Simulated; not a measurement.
# NaI: a listed cell, distorted in several ways

Aim: see how energy, forces, stress and gap of NaI answer to moves of single atoms, random distortions, further strains and shifts, swapped elements, other functionals. Nothing is relaxed unless a step says so.

Computed with an electronic-structure code (DFT PBE, scalar-relativistic, plane waves, PAW, unless a step's input says otherwise).

1 further run of the same task is left out (set aside as unsound or not needed).

### Step 1. The starting structure

It takes space group Fm-3m (No. 225, cubic). Conventional cell: a = 6.473 Å, b = 6.473 Å, c = 6.473 Å, α = 90.00°, β = 90.00°, γ = 90.00°. Na (site symmetry m-3m) is surrounded by 6 I at 3.24 Å. I (site symmetry m-3m) is surrounded by 6 Na at 3.24 Å.

As a file:

```cif
data_structure
_symmetry_space_group_name_H-M 'P 1'
_symmetry_Int_Tables_number 1
_cell_length_a 4.5770
_cell_length_b 4.5770
_cell_length_c 4.5770
_cell_angle_alpha 60.000
_cell_angle_beta 60.000
_cell_angle_gamma 60.000
_cell_volume 67.80
loop_
_atom_site_label
_atom_site_type_symbol
_atom_site_fract_x
_atom_site_fract_y
_atom_site_fract_z
_atom_site_occupancy
Na1 Na 0.00000 0.00000 0.00000 1
I1 I 0.50000 0.50000 0.50000 1
```

The structure comes from the Crystallography Open Database.

### Step 2. Functional and cell changed: LDA

Against the listed cell: strain xx, yy, zz, yz, xz, xy = +0.5, +0.5, +0.5, +0.0, +0.0, +0.0 %.

input.yaml reads:

```yaml
crystal:
  lattice:
    - [0.0, 3.253941288, 3.253941288]
    - [3.253941288, 0.0, 3.253941288]
    - [3.253941288, 3.253941288, 0.0]
  atoms:
    - { symbol: Na, position: [0.0, 0.0, 0.0] }
    - { symbol: I, position: [0.5, 0.5, 0.5] }
basis:
  ecutwfc: 420
kpoints:
  mp_grid: { grid: [6, 6, 6] }
hamiltonian:
  xc: lda
scf:
  occupations: { method: gaussian, width: 0.02 }
output:
  forces: true
  stress: true
  eigenvalues: true
```

Started as:

```console
$ dft run input.yaml --threads 1 --pin off --max-ram 1331MiB --backend cpu --events-out ev --progress --plain --runs-dir out
```

Output (excerpt; [...] marks lines left out):

```text
Warning: RAYON_NUM_THREADS=1 ignored (pool sized by the plan → 1); use --threads N
[...]
Pseudopotentials: kind: paw
Pseudopotential: Na, paw, valence charge 9, recommended cutoff 420 eV (normal), Na.paw
Pseudopotential: I, paw, valence charge 17, recommended cutoff 420 eV (normal), I.paw
Functional definition: SPW92
[...]
Crystal: 2 atoms, lattice volume = 68.906 Å³
Basis set: ecut = 420 eV, 1363 PW (Γ)
Bands: 17, of which v1, the nominal top of the filled ones, is band 13 counted from 1 (12 counted from 0)
Symmetry: 48 space group operations
Space group: Fm-3m (ITA 225), of the structure as read, at distance tolerance 4.1e-5 Å
k-points: 16 of 216
[...]
SCF iter   1: F=—  HF=-8824.967591 eV  |F-HF|=—  |Δ(HF+E_count)|=         —  Δρ=5.17e-3  dr2=7.32e-3  ethr=1.77e-3  ⟨swp⟩=6.2  Hψ=1478  notcnv=0
[...]
SCF iter   6: F=-8824.962371 eV  HF=-8824.962371 eV  |F-HF|=3.20e-9  |Δ(HF+E_count)|=   8.08e-9  Δρ=1.80e-6  dr2=3.86e-9  ethr=3.85e-10  ⟨swp⟩=5.9  Hψ=1182  notcnv=0
[...]
SCF converged after 6 iterations
Free energy (F): -8824.962371 eV
[...]
E sigma→0 (E₀):  -8824.962371 eV
Fermi energy:    4.273838 eV
[...]
--- Forces (eV/Å), atoms counted from 1 ---
  atom   1  Na    -0.00000000     0.00000000    -0.00000000
  atom   2  I      0.00000000    -0.00000000     0.00000000
[...]
--- Stress (GPa, compression-positive) ---
       -1.829375      -0.000000       0.000000
       -0.000000      -1.829375      -0.000000
        0.000000       0.000000      -1.829375
  P = ⅓ Tr σ = -1.8294 GPa (-18.294 kbar)
--- Band table (eV; the first three rows and the last of 16) ---
  k-point 0: bands = ["-47.2959", "-40.3829", "-40.3829", "-40.3794", "-40.3794", "-40.3794", "-19.7963", "-19.7963", "-19.7963", "-8.4566", "2.6280", "2.6280", "2.6280", "5.9196", "10.4616", "10.4616", "10.4616"]
[...]
```

Wall time 2.7 s (1 thread of an x86-64 CPU, shared host); peak memory 0.31 GiB.

### Step 3. One element swapped, cell strained: I → Cl, first probe

The change: Cl takes all sites of I, and lengths are scaled by 0.927 as a first guess of the size; strain xx, yy, zz, yz, xz, xy = -0.9, -0.9, -0.9, +0.0, +0.0, +0.0 %.

input.yaml reads:

```yaml
crystal:
  lattice:
    - [0.0, 2.9728047488, 2.9728047488]
    - [2.9728047488, 0.0, 2.9728047488]
    - [2.9728047488, 2.9728047488, 0.0]
  atoms:
    - { symbol: Na, position: [0.0, 0.0, 0.0] }
    - { symbol: Cl, position: [0.5, 0.5, 0.5] }
basis:
  ecutwfc: 420
kpoints:
  mp_grid: { grid: [6, 6, 6] }
hamiltonian:
  xc: pbe
scf:
  occupations: { method: gaussian, width: 0.1 }
output:
  forces: true
  stress: true
  eigenvalues: true
```

Started as:

```console
$ dft run input.yaml --threads 1 --pin off --max-ram 1331MiB --backend cpu --events-out ev --progress --plain --runs-dir out
```

Output (excerpt; [...] marks lines left out):

```text
[...]
SCF converged after 7 iterations
Free energy (F): -2569.504443 eV
[...]
E sigma→0 (E₀):  -2569.504443 eV
Fermi energy:    2.301624 eV
[...]
--- Forces (eV/Å), atoms counted from 1 ---
  atom   1  Na    -0.00000000     0.00000000    -0.00000000
  atom   2  Cl     0.00000000    -0.00000000     0.00000000
[...]
--- Stress (GPa, compression-positive) ---
       -2.263247      -0.000000       0.000000
        0.000000      -2.263247      -0.000000
        0.000000      -0.000000      -2.263247
  P = ⅓ Tr σ = -2.2632 GPa (-22.632 kbar)
--- Band table (eV; the first three rows and the last of 16) ---
  k-point 0: bands = ["-49.2406", "-21.1482", "-21.1482", "-21.1482", "-12.3317", "0.0214", "0.0214", "0.0214", "4.5795", "10.8664", "10.8664", "10.8664"]
[...]
```

Wall time 1.9 s (1 thread of an x86-64 CPU, shared host); peak memory 0.3 GiB.

### Step 4. Substitution of an element, cell strained: I → Cl

input.yaml: that of step 3 with these lines changed.

```diff
@@ -11,3 +11,3 @@
 kpoints:
-  mp_grid: { grid: [6, 6, 6] }
+  mp_grid: { grid: [8, 8, 8] }
 hamiltonian:
@@ -15,3 +15,3 @@
 scf:
-  occupations: { method: gaussian, width: 0.1 }
+  occupations: { method: gaussian, width: 0.02 }
 output:
```

Started as:

```console
$ dft run input.yaml --threads 1 --pin off --max-ram 1331MiB --backend cpu --events-out ev --progress --plain --runs-dir out
```

Output (excerpt; [...] marks lines left out):

```text
Warning: RAYON_NUM_THREADS=1 ignored (pool sized by the plan → 1); use --threads N
[...]
[... 2 set-up lines as earlier in the session ...]
Pseudopotential: Cl, paw, valence charge 7, recommended cutoff 420 eV (normal), Cl.paw
Functional definition: PBE
[...]
Crystal: 2 atoms, lattice volume = 52.545 Å³
Basis set: ecut = 420 eV, 965 PW (Γ), exchange–correlation on 60×60×60 points (8 copies of the dense FFT grid, shifted against one another)
Bands: 12, of which v1, the nominal top of the filled ones, is band 8 counted from 1 (7 counted from 0)
[... 1 set-up line as earlier in the session ...]
Space group: Fm-3m (ITA 225), of the structure as read, at distance tolerance 3.7e-5 Å
k-points: 29 of 512
[...]
SCF iter   1: F=—  HF=-2569.504699 eV  |F-HF|=—  |Δ(HF+E_count)|=         —  Δρ=6.06e-4  dr2=2.95e-4  ethr=1.77e-3  ⟨swp⟩=6.0  Hψ=2022  notcnv=0
[...]
SCF iter   7: F=-2569.504456 eV  HF=-2569.504456 eV  |F-HF|=4.54e-8  |Δ(HF+E_count)|=   6.74e-8  Δρ=8.33e-6  dr2=6.02e-8  ethr=6.25e-10  ⟨swp⟩=2.4  Hψ=1140  notcnv=0
[...]
SCF converged after 7 iterations
Free energy (F): -2569.504456 eV
[...]
E sigma→0 (E₀):  -2569.504456 eV
Fermi energy:    2.300391 eV
[...]
--- Forces (eV/Å), atoms counted from 1 ---
  atom   1  Na    -0.00000000     0.00000000     0.00000000
  atom   2  Cl     0.00000000    -0.00000000    -0.00000000
[...]
--- Stress (GPa, compression-positive) ---
       -2.263639       0.000000      -0.000000
        0.000000      -2.263639      -0.000000
        0.000000       0.000000      -2.263639
  P = ⅓ Tr σ = -2.2636 GPa (-22.636 kbar)
--- Band table (eV; the first three rows and the last of 29) ---
  k-point 0: bands = ["-49.2407", "-21.1482", "-21.1482", "-21.1482", "-12.3318", "0.0213", "0.0213", "0.0213", "4.5794", "10.8664", "10.8664", "10.8664"]
[...]
```

Run time: 2.6 s. Hardware: 1 thread of an x86-64 CPU, shared host; peak memory 0.31 GiB.

### Step 5. A distortion of lower symmetry

Against the listed cell: strain xx, yy, zz, yz, xz, xy = -3.4, -3.4, -3.4, +1.0, -1.0, -1.0 %.

input.yaml reads:

```yaml
crystal:
  lattice:
    - [-0.064728, 3.15743184, 3.15743184]
    - [3.09270384, 0.0, 3.09270384]
    - [3.09270384, 3.09270384, 0.0]
  atoms:
    - { symbol: Na, position: [0.0, 0.0, 0.0] }
    - { symbol: I, position: [0.5, 0.5, 0.5] }
basis:
  ecutwfc: 420
kpoints:
  mp_grid: { grid: [6, 6, 6] }
hamiltonian:
  xc: pbe
scf:
  occupations: { method: gaussian, width: 0.02 }
output:
  forces: true
  stress: true
  eigenvalues: true
  populations: true
```

Started as:

```console
$ dft run input.yaml --threads 1 --pin off --max-ram 1331MiB --backend cpu --events-out ev --progress --plain --runs-dir out
```

Output (excerpt; [...] marks lines left out):

```text
Warning: RAYON_NUM_THREADS=1 ignored (pool sized by the plan → 1); use --threads N
[...]
[... 4 set-up lines as earlier in the session ...]
[...]
Crystal: 2 atoms, lattice volume = 61.020 Å³
Basis set: ecut = 420 eV, 1231 PW (Γ), exchange–correlation on 60×60×60 points (8 copies of the dense FFT grid, shifted against one another)
Bands: 17, of which v1, the nominal top of the filled ones, is band 13 counted from 1 (12 counted from 0)
Symmetry: 12 space group operations
Space group: R-3m (ITA 166), of the structure as read, at distance tolerance 3.9e-5 Å
k-points: 32 of 216
[...]
SCF iter   1: F=—  HF=-9001.819025 eV  |F-HF|=—  |Δ(HF+E_count)|=         —  Δρ=6.26e-4  dr2=4.95e-4  ethr=1.77e-3  ⟨swp⟩=6.2  Hψ=2963  notcnv=0
[...]
SCF iter   7: F=-9001.818929 eV  HF=-9001.818929 eV  |F-HF|=5.99e-8  |Δ(HF+E_count)|=   5.90e-8  Δρ=7.68e-6  dr2=8.27e-8  ethr=3.85e-10  ⟨swp⟩=5.1  Hψ=2145  notcnv=0
[...]
SCF converged after 7 iterations
Free energy (F): -9001.818929 eV
[...]
E sigma→0 (E₀):  -9001.818929 eV
Fermi energy:    6.066315 eV
[...]
--- Forces (eV/Å), atoms counted from 1 ---
  atom   1  Na     0.00000000     0.00000000     0.00000000
  atom   2  I      0.00000000    -0.00000000     0.00000000
[...]
--- Stress (GPa, compression-positive) ---
        2.709205       0.168770       0.168770
        0.168770       2.709205      -0.168770
        0.168770      -0.168770       2.709205
  P = ⅓ Tr σ = 2.7092 GPa (27.092 kbar)
--- Band table (eV; the first three rows and the last of 32) ---
  k-point 0: bands = ["-46.3630", "-39.1147", "-39.1147", "-39.1126", "-39.1069", "-39.1069", "-18.2818", "-18.2818", "-18.2794", "-7.2523", "3.9592", "4.1207", "4.1207", "8.0119", "11.7772", "12.1461", "12.1461"]
[...]
--- Löwdin populations: 2 sites ---
  site symbol       q [e]
     0     Na      8.3731
     1      I     17.5840
  spilling = 0.001652 (of n_electrons = 26.000000)
```

Wall time 4.6 s (1 thread of an x86-64 CPU, shared host); peak memory 0.35 GiB.

By site:

```csv
atom,Löwdin electrons
Na1,8.37
I2,17.58
```

### Step 6. A random distortion, cell strained

The change: strain xx, yy, zz, yz, xz, xy = +0.2, +3.3, -2.6, +0.5, -1.2, +1.8 %; atoms moved by 0.25 Å root mean square, at most 0.25 Å.

input.yaml reads:

```yaml
crystal:
  lattice:
    - [0.019483128, 3.359286108, 3.168467964]
    - [3.206010204, 0.072301176, 3.115649916]
    - [3.300448356, 3.400906212, -0.022136976]
  atoms:
    - { symbol: Na, position: [-0.0412495365, 0.0126035101, -0.0286676554] }
    - { symbol: I, position: [0.5412495365, 0.4873964899, 0.5286676554] }
basis:
  ecutwfc: 420
kpoints:
  mp_grid: { grid: [6, 6, 6] }
hamiltonian:
  xc: pbe
scf:
  occupations: { method: gaussian, width: 0.02 }
output:
  forces: true
  stress: true
  eigenvalues: true
```

Started as:

```console
$ dft run input.yaml --threads 1 --pin off --max-ram 1331MiB --backend cpu --events-out ev --progress --plain --runs-dir out
```

Output (excerpt; [...] marks lines left out):

```text
Warning: RAYON_NUM_THREADS=1 ignored (pool sized by the plan → 1); use --threads N
[...]
[... 4 set-up lines as earlier in the session ...]
[...]
Crystal: 2 atoms, lattice volume = 68.366 Å³
Basis set: ecut = 420 eV, 1345 PW (Γ), exchange–correlation on 64×60×64 points (8 copies of the dense FFT grid, shifted against one another)
Bands: 17, of which v1, the nominal top of the filled ones, is band 13 counted from 1 (12 counted from 0)
Symmetry: 1 space group operations
Space group: P1 (ITA 1), of the structure as read, at distance tolerance 4.1e-5 Å
k-points: 112 of 216 (time reversal used)
[...]
SCF iter   1: F=—  HF=-9001.772709 eV  |F-HF|=—  |Δ(HF+E_count)|=         —  Δρ=7.35e-4  dr2=7.31e-4  ethr=1.77e-3  ⟨swp⟩=6.2  Hψ=10487  notcnv=0
[...]
SCF iter   6: F=-9001.772617 eV  HF=-9001.772617 eV  |F-HF|=2.87e-8  |Δ(HF+E_count)|=  8.93e-10  Δρ=6.43e-6  dr2=3.23e-8  ethr=3.85e-10  ⟨swp⟩=6.9  Hψ=8839  notcnv=0
[...]
SCF converged after 6 iterations
Free energy (F): -9001.772617 eV
[...]
E sigma→0 (E₀):  -9001.772617 eV
Fermi energy:    4.804654 eV
[...]
--- Forces (eV/Å), atoms counted from 1 ---
  atom   1  Na     0.06464716     0.44457093     0.20667081
  atom   2  I     -0.06472258    -0.44487246    -0.20681739
[...]
--- Stress (GPa, compression-positive) ---
        0.330306      -0.332660       0.094268
       -0.332660       2.844483      -0.442239
        0.094268      -0.442239       1.447382
  P = ⅓ Tr σ = 1.5407 GPa (15.407 kbar)
--- Band table (eV; the first three rows and the last of 112) ---
  k-point 0: bands = ["-47.5141", "-40.0902", "-40.0877", "-40.0867", "-40.0821", "-40.0805", "-19.4379", "-19.4301", "-19.4267", "-8.0695", "2.8270", "2.9031", "2.9986", "6.6108", "10.6881", "10.9462", "11.2158"]
[...]
```

It took 18 s on 1 thread of an x86-64 CPU, shared host; peak memory 0.45 GiB.

Sizes of the forces (eV/Å): Na1 0.49, I2 0.49.

### Step 7. One atom moved

What differs from the listed cell: atom 1 (Na) moved by 0.15 Å.

input.yaml reads:

```yaml
crystal:
  lattice:
    - [0.0, 3.2364, 3.2364]
    - [3.2364, 0.0, 3.2364]
    - [3.2364, 3.2364, 0.0]
  atoms:
    - { symbol: Na, position: [-0.0070139661, 0.0120349771, 0.0286460264] }
    - { symbol: I, position: [0.5, 0.5, 0.5] }
basis:
  ecutwfc: 420
kpoints:
  mp_grid: { grid: [6, 6, 6] }
hamiltonian:
  xc: pbe
scf:
  occupations: { method: gaussian, width: 0.02 }
output:
  forces: true
  stress: true
  eigenvalues: true
```

Started as:

```console
$ dft run input.yaml --threads 1 --pin off --max-ram 1331MiB --backend cpu --events-out ev --progress --plain --runs-dir out
```

Output (excerpt; [...] marks lines left out):

```text
Warning: RAYON_NUM_THREADS=1 ignored (pool sized by the plan → 1); use --threads N
[...]
[... 4 set-up lines as earlier in the session ...]
[...]
Crystal: 2 atoms, lattice volume = 67.798 Å³
Basis set: ecut = 420 eV, 1363 PW (Γ), exchange–correlation on 64×64×64 points (8 copies of the dense FFT grid, shifted against one another)
Bands: 17, of which v1, the nominal top of the filled ones, is band 13 counted from 1 (12 counted from 0)
[... 2 set-up lines as earlier in the session ...]
k-points: 112 of 216 (time reversal used)
[...]
SCF iter   1: F=—  HF=-9001.872491 eV  |F-HF|=—  |Δ(HF+E_count)|=         —  Δρ=5.59e-4  dr2=4.43e-4  ethr=1.77e-3  ⟨swp⟩=6.3  Hψ=10377  notcnv=0
[...]
SCF iter   7: F=-9001.872387 eV  HF=-9001.872387 eV  |F-HF|=4.60e-8  |Δ(HF+E_count)|=   3.05e-8  Δρ=6.22e-6  dr2=6.03e-8  ethr=3.85e-10  ⟨swp⟩=5.1  Hψ=7535  notcnv=0
[...]
SCF converged after 7 iterations
Free energy (F): -9001.872387 eV
[...]
E sigma→0 (E₀):  -9001.872387 eV
Fermi energy:    4.856192 eV
[...]
--- Forces (eV/Å), atoms counted from 1 ---
  atom   1  Na    -0.12368435    -0.06126634    -0.01383800
  atom   2  I      0.12364307     0.06124714     0.01383521
[...]
--- Stress (GPa, compression-positive) ---
        0.724783      -0.034834      -0.007974
       -0.034834       0.487938      -0.004077
       -0.007974      -0.004077       0.401384
  P = ⅓ Tr σ = 0.5380 GPa (5.380 kbar)
--- Band table (eV; the first three rows and the last of 112) ---
  k-point 0: bands = ["-47.4837", "-40.0189", "-40.0188", "-40.0155", "-40.0153", "-40.0152", "-19.3984", "-19.3975", "-19.3975", "-7.9862", "3.0229", "3.0308", "3.0324", "6.6800", "10.9923", "10.9931", "11.0033"]
[...]
```

Wall time 18 s (1 thread of an x86-64 CPU, shared host); peak memory 0.45 GiB.

Sizes of the forces (eV/Å): Na1 0.14, I2 0.14.

### Step 8. Substitution of an element, cell strained: I → Cl, first probe

What differs from the listed cell: Cl takes all sites of I, and lengths are scaled by 0.927 as a first guess of the size; strain xx, yy, zz, yz, xz, xy = -1.1, -1.1, -1.1, +0.0, +0.0, +0.0 %.

input.yaml reads:

```yaml
crystal:
  lattice:
    - [0.0, 2.9690537082, 2.9690537082]
    - [2.9690537082, 0.0, 2.9690537082]
    - [2.9690537082, 2.9690537082, 0.0]
  atoms:
    - { symbol: Na, position: [0.0, 0.0, 0.0] }
    - { symbol: Cl, position: [0.5, 0.5, 0.5] }
basis:
  ecutwfc: 420
kpoints:
  mp_grid: { grid: [6, 6, 6] }
hamiltonian:
  xc: pbe
scf:
  occupations: { method: gaussian, width: 0.1 }
output:
  forces: true
  stress: true
  eigenvalues: true
```

Started as:

```console
$ dft run input.yaml --threads 1 --pin off --max-ram 1331MiB --backend cpu --events-out ev --progress --plain --runs-dir out
```

Output (excerpt; [...] marks lines left out):

```text
Warning: RAYON_NUM_THREADS=1 ignored (pool sized by the plan → 1); use --threads N
[...]
[... 4 set-up lines as earlier in the session ...]
[...]
Crystal: 2 atoms, lattice volume = 52.346 Å³
Basis set: ecut = 420 eV, 965 PW (Γ), exchange–correlation on 60×60×60 points (8 copies of the dense FFT grid, shifted against one another)
Bands: 12, of which v1, the nominal top of the filled ones, is band 8 counted from 1 (7 counted from 0)
[... 2 set-up lines as earlier in the session ...]
k-points: 16 of 216
[...]
SCF iter   1: F=—  HF=-2569.507475 eV  |F-HF|=—  |Δ(HF+E_count)|=         —  Δρ=6.93e-4  dr2=3.86e-4  ethr=1.77e-3  ⟨swp⟩=5.0  Hψ=1095  notcnv=0
[...]
SCF iter   8: F=-2569.507222 eV  HF=-2569.507222 eV  |F-HF|=9.34e-9  |Δ(HF+E_count)|=   3.63e-8  Δρ=3.83e-6  dr2=1.25e-8  ethr=6.25e-10  ⟨swp⟩=4.0  Hψ=558  notcnv=0
[...]
SCF converged after 8 iterations
Free energy (F): -2569.507222 eV
[...]
E sigma→0 (E₀):  -2569.507222 eV
Fermi energy:    2.330642 eV
[...]
--- Forces (eV/Å), atoms counted from 1 ---
  atom   1  Na    -0.00000000     0.00000000     0.00000000
  atom   2  Cl     0.00000000    -0.00000000    -0.00000000
[...]
--- Stress (GPa, compression-positive) ---
       -2.216031       0.000000      -0.000000
        0.000000      -2.216031      -0.000000
       -0.000000      -0.000000      -2.216031
  P = ⅓ Tr σ = -2.2160 GPa (-22.160 kbar)
--- Band table (eV; the first three rows and the last of 16) ---
  k-point 0: bands = ["-49.2079", "-21.1156", "-21.1156", "-21.1156", "-12.3149", "0.0444", "0.0444", "0.0444", "4.6145", "10.8950", "10.8950", "10.8950"]
[...]
```

Wall time 1.7 s (1 thread of an x86-64 CPU, shared host); peak memory 0.3 GiB.

### Step 9. Substitution of an element, cell strained: I → Cl

input.yaml: that of step 8 with these lines changed.

```diff
@@ -11,3 +11,3 @@
 kpoints:
-  mp_grid: { grid: [6, 6, 6] }
+  mp_grid: { grid: [8, 8, 8] }
 hamiltonian:
@@ -15,3 +15,3 @@
 scf:
-  occupations: { method: gaussian, width: 0.1 }
+  occupations: { method: gaussian, width: 0.02 }
 output:
@@ -20 +20,2 @@
   eigenvalues: true
+  populations: true
```

Started as:

```console
$ dft run input.yaml --threads 1 --pin off --max-ram 1331MiB --backend cpu --events-out ev --progress --plain --runs-dir out
```

Output (excerpt; [...] marks lines left out):

```text
Warning: RAYON_NUM_THREADS=1 ignored (pool sized by the plan → 1); use --threads N
[...]
[... 4 set-up lines as earlier in the session ...]
[...]
Crystal: 2 atoms, lattice volume = 52.346 Å³
Basis set: ecut = 420 eV, 965 PW (Γ), exchange–correlation on 60×60×60 points (8 copies of the dense FFT grid, shifted against one another)
Bands: 12, of which v1, the nominal top of the filled ones, is band 8 counted from 1 (7 counted from 0)
[... 2 set-up lines as earlier in the session ...]
k-points: 29 of 512
[...]
SCF iter   1: F=—  HF=-2569.507492 eV  |F-HF|=—  |Δ(HF+E_count)|=         —  Δρ=6.22e-4  dr2=3.03e-4  ethr=1.77e-3  ⟨swp⟩=6.0  Hψ=2022  notcnv=0
[...]
SCF iter   7: F=-2569.507234 eV  HF=-2569.507234 eV  |F-HF|=5.14e-8  |Δ(HF+E_count)|=   7.66e-8  Δρ=8.94e-6  dr2=6.84e-8  ethr=6.25e-10  ⟨swp⟩=2.5  Hψ=1155  notcnv=0
[...]
SCF converged after 7 iterations
Free energy (F): -2569.507234 eV
[...]
E sigma→0 (E₀):  -2569.507234 eV
Fermi energy:    2.329590 eV
[...]
--- Forces (eV/Å), atoms counted from 1 ---
  atom   1  Na    -0.00000000     0.00000000    -0.00000000
  atom   2  Cl     0.00000000     0.00000000    -0.00000000
[...]
--- Stress (GPa, compression-positive) ---
       -2.216258       0.000000       0.000000
        0.000000      -2.216258       0.000000
        0.000000      -0.000000      -2.216258
  P = ⅓ Tr σ = -2.2163 GPa (-22.163 kbar)
--- Band table (eV; the first three rows and the last of 29) ---
  k-point 0: bands = ["-49.2079", "-21.1156", "-21.1156", "-21.1156", "-12.3147", "0.0446", "0.0446", "0.0446", "4.6145", "10.8951", "10.8951", "10.8951"]
[...]
--- Löwdin populations: 2 sites ---
  site symbol       q [e]
     0     Na      8.2877
     1     Cl      7.6751
  spilling = 0.002323 (of n_electrons = 16.000000)
```

It took 2.9 s on 1 thread of an x86-64 CPU, shared host; peak memory 0.32 GiB.

Site by site:

```csv
atom,Löwdin electrons
Na1,8.29
Cl2,7.68
```

### Step 10. Results

| step | case | energy (meV/atom) | pressure (GPa) | largest force (eV/Å) | gap on the mesh (eV) |
| --- | --- | --- | --- | --- | --- |
| 2 | functional and cell changed: LDA | n/a | -1.8 | 0.00 | 3.29 |
| 4 | substitution of an element, cell strained: I → Cl | n/a | -2.3 | 0.00 | 4.56 |
| 5 | a distortion of lower symmetry | +0.0 | 2.7 | 0.00 | 3.89 |
| 6 | a random distortion, cell strained | +23.2 | 1.5 | 0.49 | 3.61 |
| 7 | one atom moved | -26.7 | 0.5 | 0.14 | 3.65 |
| 9 | substitution of an element, cell strained: I → Cl | n/a | -2.2 | 0.00 | 4.57 |

Energies are counted from step 5, with the smearing taken to zero. Other atoms or functionals have another zero of energy (n/a). 

What this shows: Among the distorted cells of the listed formula and level the largest force, 0.49 eV/Å, comes in step 6, shared by 2 atoms. Among the distorted cells of the listed formula and level the gap runs from 3.61 eV to 3.89 eV. Spin-orbit coupling is left out, which matters for the bands of I.

The gaps are Kohn-Sham values of a semilocal functional, not quasiparticle or optical gaps. Such gaps usually fall short of the measured ones; spin-orbit coupling, left out here, narrows gaps with I, so the two errors partly cancel.
